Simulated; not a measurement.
# Co2Ge: properties of a relaxed candidate, part 2 of 3

The task, for Co2Ge: see whether it has a gap, which orbitals make up the states near it and how charge is shared, tighten the relaxation and test it by its phonons.

DFT PBE, scalar-relativistic, plane waves, PAW.

### Step 5. A stricter relaxation, on the response runs' mesh and smearing

File input.yaml:

```yaml
crystal:
  lattice:
    - [5.0410463619, 0.0, 0.0]
    - [0.0, 3.8333047025, 0.0]
    - [0.0, 0.0, 7.2179064997]
  atoms:
    - { symbol: Co, position: [0.8259358332, 0.25, 0.9375372154], spin: 0.6 }
    - { symbol: Co, position: [0.3259358332, 0.25, 0.5624627846], spin: 0.6 }
    - { symbol: Co, position: [0.1740641668, 0.75, 0.0624627846], spin: 0.6 }
    - { symbol: Co, position: [0.6740641668, 0.75, 0.4375372154], spin: 0.6 }
    - { symbol: Co, position: [0.4631232602, 0.25, 0.2213083048], spin: 0.9 }
    - { symbol: Co, position: [0.9631232602, 0.25, 0.2786916952], spin: 0.9 }
    - { symbol: Co, position: [0.5368767398, 0.75, 0.7786916952], spin: 0.9 }
    - { symbol: Co, position: [0.0368767398, 0.75, 0.7213083048], spin: 0.9 }
    - { symbol: Ge, position: [0.7965314048, 0.25, 0.6061966967] }
    - { symbol: Ge, position: [0.2965314048, 0.25, 0.8938033033] }
    - { symbol: Ge, position: [0.2034685952, 0.75, 0.3938033033] }
    - { symbol: Ge, position: [0.7034685952, 0.75, 0.1061966967] }
basis:
  ecutwfc: 420
kpoints:
  mp_grid: { grid: [8, 10, 6] }
hamiltonian:
  xc: pbe
scf:
  occupations: { method: gaussian, width: 0.2 }
output:
  forces: true
  stress: true
  eigenvalues: true
  populations: true
magnetization:
  spin_polarized: true
relax:
  adjacent_minimum: "off"
  f_tol: 0.001
  max_steps: 60
  cell: { stress_tol: 0.01 }
```

Run with:

```console
$ dft run input.yaml --threads 4 --pin off --max-ram 8192MiB --backend cpu --events-out ev --progress --plain --runs-dir out
```

Log:

```text
Warning: RAYON_NUM_THREADS=4 ignored (pool sized by the plan → 4); use --threads N
Engine: dft, x86_64-unknown-linux-gnu
Pseudopotentials: kind: paw
Pseudopotential: Co, paw, valence charge 17, recommended cutoff 420 eV (normal), Co.paw
Pseudopotential: Ge, paw, valence charge 14, recommended cutoff 420 eV (normal), Ge.paw
Functional definition: PBE
  parameter kappa = 0.804
  parameter beta = 0.06672455060314922
  exchange = pbe_x(kappa = kappa, mu = beta*pi^2/3)
  correlation = pbe_c(beta = beta)
Crystal: 12 atoms, lattice volume = 139.478 Å³
Basis set: ecut = 420 eV, 2721 PW (Γ), exchange–correlation on 72×54×100 points (8 copies of the dense FFT grid, shifted against one another)
Bands: 119, of which v1, the nominal top of the filled ones, is band 96 counted from 1 (95 counted from 0)
Symmetry: 8 space group operations
Space group: Pnma (ITA 62), of the structure as read, at distance tolerance 5.2e-5 Å
Magnetic group: BNS 62.441 (UNI 539), of the structure as read, at distance tolerance 5.2e-5 Å
k-points: 120 of 480
Non-local potential: Co, projectors of the file, l = 0: 3, l = 1: 2, l = 2: 3, l = 3: 1
Non-local potential: Ge, projectors of the file, l = 0: 2, l = 1: 2, l = 2: 3, l = 3: 1
PAW form: soft (Blöchl's): semilocal exchange-correlation on the pseudo side does not see the compensation charge
PAW one-centre angular grid: Co, 590 points (default); XC on 64 Gauss nodes
PAW one-centre angular grid: Ge, 590 points (default); XC on 64 Gauss nodes
Initial density: superposition of atomic densities (chi_scale 0.1, normalization cell)
Starting moments: Σ|m| = 6 μB on 8 of 12 sites
Initial wavefunctions: pseudopotential atomic-orbital guess
Functional: x = pbe(κ = 0.804, μ = 0.2195149727645171), c = pbe(β = 0.06672455060314922)
iter 1 solved again at ethr=2.04e-3 eV; its pass at ethr=3.10e-3 eV (dr2=3.92e0 eV) is discarded
SCF iter   1: F=—  HF=-58180.369418 eV  |F-HF|=—  |Δ(HF+E_count)|=         —  Δρ=4.71e-2 (↑2.82e-2 ↓4.71e-2)  dr2=3.95e0  dr2_m=1.85e-1  M=5.517 μB ∫|m|=6.171 μB  β_m=0.30  ethr=2.04e-3  ⟨swp⟩=1.9  Hψ=117088  notcnv=0
Mixer restart at iter 1: flushing history
preconditioner: auto → Kerker (q_TF=auto, 2.878 Å⁻¹)  [metal: Δε(μ)=0.001 eV  Ē_g=13.562 eV  σ=0.200 eV  W_gap=0.00  n_scr=52 (ndim 8)  ℏωp=35.6 eV  f_vac=0.000  D(μ)=13.55/eV (n_scr^D=182)]
spin=Collinear: Kerker preconditioning applied to the charge; magnetization (m = ρ↑ − ρ↓) channel mixes plain (no charge-response kernel on spin).
SCF iter   2: F=—  HF=-58181.248919 eV  |F-HF|=—  |Δ(HF+E_count)|=   8.80e-1  Δρ=1.89e-2 (↑1.71e-2 ↓1.89e-2)  dr2=1.05e0  dr2_m=1.39e-1  M=5.553 μB ∫|m|=6.273 μB  β_m=0.34  ethr=2.04e-3  ⟨swp⟩=2.4  Hψ=41352  notcnv=0
SCF iter   3: F=—  HF=-58185.164607 eV  |F-HF|=—  |Δ(HF+E_count)|=    3.92e0  Δρ=1.80e-2 (↑1.80e-2 ↓1.44e-2)  dr2=1.27e0  dr2_m=7.10e-2  M=5.499 μB ∫|m|=6.284 μB  β_m=0.55  ethr=5.44e-4  ⟨swp⟩=2.0  Hψ=34721  notcnv=0  defer=2707
SCF iter   4: F=—  HF=-58190.227598 eV  |F-HF|=—  |Δ(HF+E_count)|=    5.06e0  Δρ=1.35e-2 (↑1.35e-2 ↓1.27e-2)  dr2=1.12e0  dr2_m=5.41e-3  M=5.296 μB ∫|m|=6.216 μB  β_m=0.77  ethr=5.44e-4  ⟨swp⟩=2.0  Hψ=41649  notcnv=0  defer=2935
SCF iter   5: F=—  HF=-58190.767921 eV  |F-HF|=—  |Δ(HF+E_count)|=   5.40e-1  Δρ=1.10e-2 (↑1.10e-2 ↓8.19e-3)  dr2=2.52e-1  dr2_m=4.41e-3  M=5.011 μB ∫|m|=6.000 μB  β_m=0.78  ethr=5.44e-4  ⟨swp⟩=2.0  Hψ=45607  notcnv=0  defer=2945
SCF iter   6: F=—  HF=-58190.816956 eV  |F-HF|=—  |Δ(HF+E_count)|=         —  Δρ=1.16e-2 (↑1.16e-2 ↓3.27e-3)  dr2=1.41e-1  dr2_m=2.86e-2  M=4.796 μB ∫|m|=5.755 μB  β_m=0.78  ethr=1.31e-4  ⟨swp⟩=2.9  Hψ=51519  notcnv=0  defer=2936
Mixer restart at iter 6: flushing history
SCF iter   7: F=—  HF=-58190.846400 eV  |F-HF|=—  |Δ(HF+E_count)|=   2.94e-2  Δρ=6.40e-3 (↑5.87e-3 ↓6.40e-3)  dr2=1.07e-1  dr2_m=7.40e-4  M=4.826 μB ∫|m|=5.761 μB  β_m=0.64  ethr=7.34e-5  ⟨swp⟩=2.0  Hψ=54184  notcnv=0  defer=2936
SCF iter   8: F=—  HF=-58190.813827 eV  |F-HF|=—  |Δ(HF+E_count)|=   3.26e-2  Δρ=2.70e-3 (↑2.70e-3 ↓1.13e-3)  dr2=8.19e-3  dr2_m=2.41e-3  M=4.774 μB ∫|m|=5.704 μB  β_m=0.69  ethr=5.55e-5  ⟨swp⟩=2.0  Hψ=57430  notcnv=0  defer=2941
SCF iter   9: F=—  HF=-58190.813275 eV  |F-HF|=—  |Δ(HF+E_count)|=   5.51e-4  Δρ=1.46e-3 (↑1.46e-3 ↓3.93e-4)  dr2=2.22e-3  dr2_m=6.41e-4  M=4.759 μB ∫|m|=5.679 μB  β_m=0.60  ethr=4.27e-6  ⟨swp⟩=2.0  Hψ=37342  notcnv=0  defer=2938
SCF iter  10: F=—  HF=-58190.812741 eV  |F-HF|=—  |Δ(HF+E_count)|=   5.34e-4  Δρ=6.67e-4 (↑1.95e-4 ↓6.67e-4)  dr2=4.43e-4  dr2_m=9.38e-5  M=4.752 μB ∫|m|=5.666 μB  β_m=0.80  ethr=1.15e-6  ⟨swp⟩=2.0  Hψ=48617  notcnv=0  defer=2934
SCF iter  11: F=—  HF=-58190.812860 eV  |F-HF|=—  |Δ(HF+E_count)|=   1.19e-4  Δρ=3.10e-4 (↑8.15e-5 ↓3.10e-4)  dr2=6.24e-5  dr2_m=3.82e-5  M=4.739 μB ∫|m|=5.651 μB  β_m=0.83  ethr=2.31e-7  ⟨swp⟩=2.0  Hψ=45043  notcnv=0  defer=2935
SCF iter  12: F=—  HF=-58190.812830 eV  |F-HF|=—  |Δ(HF+E_count)|=   2.92e-5  Δρ=7.48e-5 (↑7.23e-5 ↓7.48e-5)  dr2=7.62e-6  dr2_m=3.84e-6  M=4.732 μB ∫|m|=5.641 μB  β_m=0.69  ethr=3.25e-8  ⟨swp⟩=2.0  Hψ=43993  notcnv=0  defer=2937
SCF iter  13: F=—  HF=-58190.812816 eV  |F-HF|=—  |Δ(HF+E_count)|=   1.42e-5  Δρ=2.20e-5 (↑2.20e-5 ↓8.33e-6)  dr2=5.76e-7  dr2_m=8.69e-8  M=4.731 μB ∫|m|=5.640 μB  β_m=0.84  ethr=3.97e-9  ⟨swp⟩=2.0  Hψ=41612  notcnv=0  defer=2937
SCF iter  14: F=—  HF=-58190.812816 eV  |F-HF|=—  |Δ(HF+E_count)|=   8.02e-8  Δρ=1.03e-5 (↑5.80e-6 ↓1.03e-5)  dr2=4.29e-8  dr2_m=7.26e-8  M=4.731 μB ∫|m|=5.639 μB  β_m=0.92  ethr=3.00e-10  ⟨swp⟩=2.1  Hψ=51051  notcnv=0  defer=2937
SCF iter  15: F=—  HF=-58190.812816 eV  |F-HF|=—  |Δ(HF+E_count)|=   1.48e-8  Δρ=3.88e-6 (↑3.18e-6 ↓3.88e-6)  dr2=3.79e-8  dr2_m=4.07e-9  M=4.731 μB ∫|m|=5.639 μB  β_m=0.96  ethr=2.23e-11  ⟨swp⟩=2.5  Hψ=54714  notcnv=0  defer=2937
SCF iter  16: F=-58190.812816 eV  HF=-58190.812816 eV  |F-HF|=4.31e-9  |Δ(HF+E_count)|=   1.80e-9  Δρ=1.03e-6 (↑6.36e-7 ↓1.03e-6)  dr2=3.44e-9  dr2_m=1.19e-10  M=4.731 μB ∫|m|=5.639 μB  ethr=1.97e-11  ⟨swp⟩=7.7  Hψ=113233  notcnv=0
SCF 1 converged in 16 iterations: F = -58190.812816 eV  dr2 = 3.44e-9
relax step   1: F+E_penalty+E_count = -58190.81281615 eV  Δ(F+E_penalty+E_count) = +0.000e0 eV  max|allowed force component| = 3.537e-2 eV/Å  Δτ_max = 0.0000 Å  P = -0.089 GPa  Ω = 139.478 Å³  (16 SCF iters, dr2 threshold 1.00e-7 eV, accepted)
[... from here on, the SCF cycles and remarks between the steps are left out ...]
relax step   2: F+E_penalty+E_count = -58190.81339215 eV  Δ(F+E_penalty+E_count) = -5.760e-4 eV  max|allowed force component| = 2.298e-2 eV/Å  Δτ_max = 0.0027 Å  P = -0.040 GPa  Ω = 139.432 Å³  energy of the carried Pulay correction = +3.429e-5 eV  (9 SCF iters, dr2 threshold 9.20e-8 eV, accepted)
relax step   3: F+E_penalty+E_count = -58190.81373861 eV  Δ(F+E_penalty+E_count) = -3.465e-4 eV  max|allowed force component| = 3.340e-3 eV/Å  Δτ_max = 0.0042 Å  P = -0.002 GPa  Ω = 139.395 Å³  energy of the carried Pulay correction = +6.172e-5 eV  (10 SCF iters, dr2 threshold 3.30e-8 eV, accepted)
relax step   4: F+E_penalty+E_count = -58190.81374683 eV  Δ(F+E_penalty+E_count) = -8.218e-6 eV  max|allowed force component| = 5.573e-4 eV/Å  Δτ_max = 0.0008 Å  P = +0.007 GPa  Ω = 139.395 Å³  energy of the carried Pulay correction = +6.196e-5 eV  (11 SCF iters, dr2 threshold 6.97e-10 eV, accepted)
relax step   5: F+E_penalty+E_count = -58190.81373749 eV  Δ(F+E_penalty+E_count) = +9.338e-6 eV  max|allowed force component| = 6.185e-4 eV/Å  Δτ_max = 0.0001 Å  P = -0.012 GPa  Ω = 139.407 Å³  energy of the carried Pulay correction = +5.289e-5 eV  (10 SCF iters, dr2 threshold 3.82e-10 eV, rejected (line search))
relax step   6: F+E_penalty+E_count = -58190.81374417 eV  Δ(F+E_penalty+E_count) = +2.659e-6 eV  max|allowed force component| = 2.224e-5 eV/Å  Δτ_max = 0.0001 Å  P = +0.000 GPa  Ω = 139.399 Å³  energy of the carried Pulay correction = +5.897e-5 eV  (11 SCF iters, accepted)
relax step   7: F+E_penalty+E_count = -58190.81370105 eV  Δ(F+E_penalty+E_count) = +4.313e-5 eV  max|allowed force component| = 2.192e-5 eV/Å  Δτ_max = 0.0000 Å  P = -0.000 GPa  Ω = 139.399 Å³  stress off target by 1.18e-3 GPa  SCF on the basis re-selected at this cell (its energy is not comparable with the rows above)  (9 SCF iters)
basis re-selected at this cell: Δ(F+E_penalty+E_count) = +4.313e-5 eV, ΔP = -0.001 GPa vs the last step (what re-selecting the basis moved, of the pressure what is left beyond the Pulay correction that the steps carried, after the strain that the cell walked since its last selection, with what the two solves' SCF thresholds leave and, on support functions, any second-order correction that the steps lacked; it is no measure of the basis error at this ecutwfc). This SCF's stress stands 1.18e-3 GPa from its target on what of the cell is left free (relax.cell.stress_tol is 1.00e-2 GPa) and its largest allowed force component is 2.19e-5 eV/Å (relax.f_tol is 1.00e-3 eV/Å): within both
SCF converged after 9 iterations
Magnetization: 4.6804 μB (98.3402 up, 93.6598 down)
Absolute magnetization: 5.5814 μB (∫|ρ↑−ρ↓|, with the PAW one-centre terms)
Spin contamination: 0.1030 ħ² per cell (⟨S²⟩ above its minimum at these occupations)
Per-site moments (μB) at R_I (Å): [(0.5037616361668923, 0.9711113831288695), (0.5037616361668923, 0.9711113831288692), (0.5037616361668921, 0.9711113831288698), (0.5037616361668925, 0.9711113831288697), (0.7706297301952442, 0.9958643392277898), (0.7706297301952438, 0.9958643392277899), (0.770629730195244, 0.9958643392277898), (0.7706297301952426, 0.9958643392277899), (-0.027981786274103054, 0.9711113831288697), (-0.02798178627410323, 0.9711113831288698), (-0.027981786274103086, 0.9711113831288692), (-0.027981786274102992, 0.9711113831288695)]
Free energy (F): -58190.813701 eV
Harris-Foulkes:  -58190.813701 eV  (|F-HF|=2.18e-11)
Internal energy: -58190.579526 eV  (E = F + TS)
E sigma→0 (E₀):  -58190.696613 eV
Entropy (-TS):   -0.234175 eV (-19.515 meV/atom)
Fermi energy:    17.937519 eV
--- Per-component energies (eV) ---
  E_band       = -2088.289903
  E_kinetic    = 4094.890893
  E_local      = -30678.739702  (includes V_loc(G=0)·N_el)
  E_nonlocal   = 5347.113522
  E_hartree    = 13132.526833
  E_xc         = -1578.538797
  E_vxc        = -1906.496953  (∫ρ·V_xc dr)
  E_paw        = -20228.844411  (= ΣΔE_a)
  E_vpaw       = -5210.113331  (= ΣTr[D̂ρ^β])
  E_aug_tail   = 0.001948  (compensation charges beyond the density's cutoff)
  E_ewald      = -28278.989813
  E_smearing   = -0.234175  (= −TS)
  E_closure    = -0.000000  (closes the sum)
  Σ components = -58190.813701   (vs F -58190.813701, Δ=0.00e0)
--- Forces (eV/Å), atoms counted from 1 ---
  atom   1  Co    -0.00000456     0.00000000    -0.00000736
  atom   2  Co    -0.00000456     0.00000000     0.00000736
  atom   3  Co     0.00000456    -0.00000000     0.00000736
  atom   4  Co     0.00000456    -0.00000000    -0.00000736
  atom   5  Co     0.00000187    -0.00000000     0.00000506
  atom   6  Co     0.00000187    -0.00000000    -0.00000506
  atom   7  Co    -0.00000187     0.00000000    -0.00000506
  atom   8  Co    -0.00000187     0.00000000     0.00000506
  atom   9  Ge     0.00002192     0.00000000     0.00000082
  atom  10  Ge     0.00002192     0.00000000    -0.00000082
  atom  11  Ge    -0.00002192    -0.00000000    -0.00000082
  atom  12  Ge    -0.00002192    -0.00000000     0.00000082
  max |Σ_I F_I| component: 8.67e-18 eV/Å
--- Stress (GPa, compression-positive) ---
        0.000103      -0.000000       0.000000
       -0.000000      -0.001176       0.000000
        0.000000       0.000000      -0.000415
  P = ⅓ Tr σ = -0.0005 GPa (-0.005 kbar)
--- Band table (eV; the first three rows and the last of 240) ---
  k-point 0 ↑: bands = ["-77.1840", "-77.1833", "-77.1701", "-77.1701", "-76.9753", "-76.9747", "-76.9703", "-76.9703", "-40.6540", "-40.6489", "-40.5433", "-40.5431", "-40.4938", "-40.4781", "-40.4554", "-40.4527", "-40.4002", "-40.3936", "-40.3735", "-40.3733", "-40.3476", "-40.3440", "-40.3420", "-40.3315", "-40.2688", "-40.2659", "-40.2605", "-40.2524", "-40.2439", "-40.2430", "-40.2389", "-40.2318", "-6.5374", "-6.5329", "-6.5325", "-6.5308", "-6.5205", "-6.5199", "-6.5197", "-6.5165", "-6.5109", "-6.5016", "-6.4924", "-6.4881", "-6.4827", "-6.4823", "-6.4751", "-6.4716", "-6.4716", "-6.4693", "-6.4677", "-6.4571", "5.3262", "7.5637", "7.8752", "9.4837", "11.9557", "12.1144", "13.2595", "13.2887", "13.6007", "13.9975", "13.9983", "14.1633", "14.3726", "14.4579", "14.6631", "14.6969", "14.8431", "15.0794", "15.1226", "15.2266", "15.3026", "15.3818", "15.6807", "15.6825", "16.1595", "16.1802", "16.2111", "16.2560", "16.3785", "16.4864", "16.6741", "16.7235", "16.7397", "16.7609", "16.7653", "16.9453", "16.9468", "17.0852", "17.1376", "17.2848", "17.2931", "17.3285", "17.4610", "17.5088", "17.5845", "17.5881", "17.9184", "18.3121", "18.8554", "19.5053", "20.0494", "20.9707", "21.1069", "21.4153", "21.4475", "21.7392", "22.9583", "22.9862", "23.0030", "23.6564", "24.6701", "24.9384", "25.5353", "26.1559", "27.0343", "27.2187", "27.4220"]
[... 3 lines left out ...]
--- Relaxed structure (6 steps of the walk, 5 accepted, 1 SCFs on fresh bases) ---
  F+E_penalty+E_count = -58190.81370105 eV   max|allowed force component| = 2.192e-5 eV/Å   (the final SCF, on the basis selected at the relaxed cell)
  cell:  # Å, volume = 139.3986 Å³
    - [5.039470906056886, -7.488348941448381e-34, 9.360436176810476e-35]
    - [-5.694278756919792e-34, 3.8282757370806144, -5.4141947038668494e-20]
    - [1.340252564056216e-34, -1.0194637310776583e-19, 7.225539268404018]
  atoms:
    - { symbol: Co, position: [0.8260503039115303, 0.25, 0.9371275522835951] }
    - { symbol: Co, position: [0.3260503039115303, 0.25, 0.5628724477164047] }
    - { symbol: Co, position: [0.1739496960884697, 0.75, 0.06287244771640482] }
    - { symbol: Co, position: [0.6739496960884698, 0.75, 0.4371275522835951] }
    - { symbol: Co, position: [0.4618974751126128, 0.25, 0.22076352847458583] }
    - { symbol: Co, position: [0.9618974751126127, 0.25, 0.2792364715254141] }
    - { symbol: Co, position: [0.5381025248873871, 0.75, 0.779236471525414] }
    - { symbol: Co, position: [0.038102524887387246, 0.75, 0.7207635284745858] }
    - { symbol: Ge, position: [0.7965060922105489, 0.25, 0.6064559029538774] }
    - { symbol: Ge, position: [0.29650609221054913, 0.25, 0.8935440970461225] }
    - { symbol: Ge, position: [0.20349390778945087, 0.75, 0.39354409704612264] }
    - { symbol: Ge, position: [0.7034939077894509, 0.75, 0.10645590295387729] }
--- Löwdin populations: 12 sites ---
  site symbol       q [e]    m [muB]
     0     Co     16.6082     0.5000
     1     Co     16.6082     0.5000
     2     Co     16.6082     0.5000
     3     Co     16.6082     0.5000
     4     Co     16.5777     0.7729
     5     Co     16.5777     0.7729
     6     Co     16.5777     0.7729
     7     Co     16.5777     0.7729
     8     Ge     14.4602    -0.0685
     9     Ge     14.4602    -0.0685
    10     Ge     14.4602    -0.0685
    11     Ge     14.4602    -0.0685
  spilling = 0.007374 (of n_electrons = 192.000000)
```

It took 6.2 min on 4 threads of Intel Xeon 6975P-C (Granite Rapids), shared host; peak memory 3 GiB.

Relaxation path:

```csv
step,E - E(step 1) (eV/cell),largest force component (eV/Å),pressure (GPa),volume (Å³)
1,0.0000,0.0354,-0.09,139.48
2,-0.0006,0.0230,-0.04,139.43
3,-0.0009,0.0033,0.00,139.39
4,-0.0009,0.0006,0.01,139.39
5,-0.0009,0.0006,-0.01,139.41
6,-0.0009,0.0000,0.00,139.40
7,-0.0009,0.0000,0.00,139.40
```

Step 1 is the start. Step 7 repeats the geometry before it on a plane-wave basis chosen anew for that cell, so its energy need not be comparable with the rows above. Step 5 was tried and not accepted.

|  | before | after | change |
| --- | --- | --- | --- |
| a (Å) | 5.041 | 5.039 | 0.0 % |
| b (Å) | 3.833 | 3.828 | -0.1 % |
| c (Å) | 7.218 | 7.226 | +0.1 % |
| volume (Å³/atom) | 11.62 | 11.62 | -0.1 % |
| shortest distance (Å) | 2.353 | 2.354 | +0.1 % |
| space group (0.01 Å) | Pnma | Pnma | same |

Forces and stress were held to the start's 8 operations: a distortion of lower symmetry was not tested.

By site:

| atom | moment in the atom's sphere (μB) | Löwdin electrons |
| --- | --- | --- |
| Co1 | 0.50 | 16.61 |
| Co2 | 0.50 | 16.61 |
| Co3 | 0.50 | 16.61 |
| Co4 | 0.50 | 16.61 |
| Co5 | 0.77 | 16.58 |
| Co6 | 0.77 | 16.58 |
| Co7 | 0.77 | 16.58 |
| Co8 | 0.77 | 16.58 |
| Ge9 | -0.03 | 14.46 |
| Ge10 | -0.03 | 14.46 |
| Ge11 | -0.03 | 14.46 |
| Ge12 | -0.03 | 14.46 |

The Löwdin counts miss 1.42 of the 192 electrons, which the atomic orbitals do not span, so they are no charges.

[end of part 2 of 3]
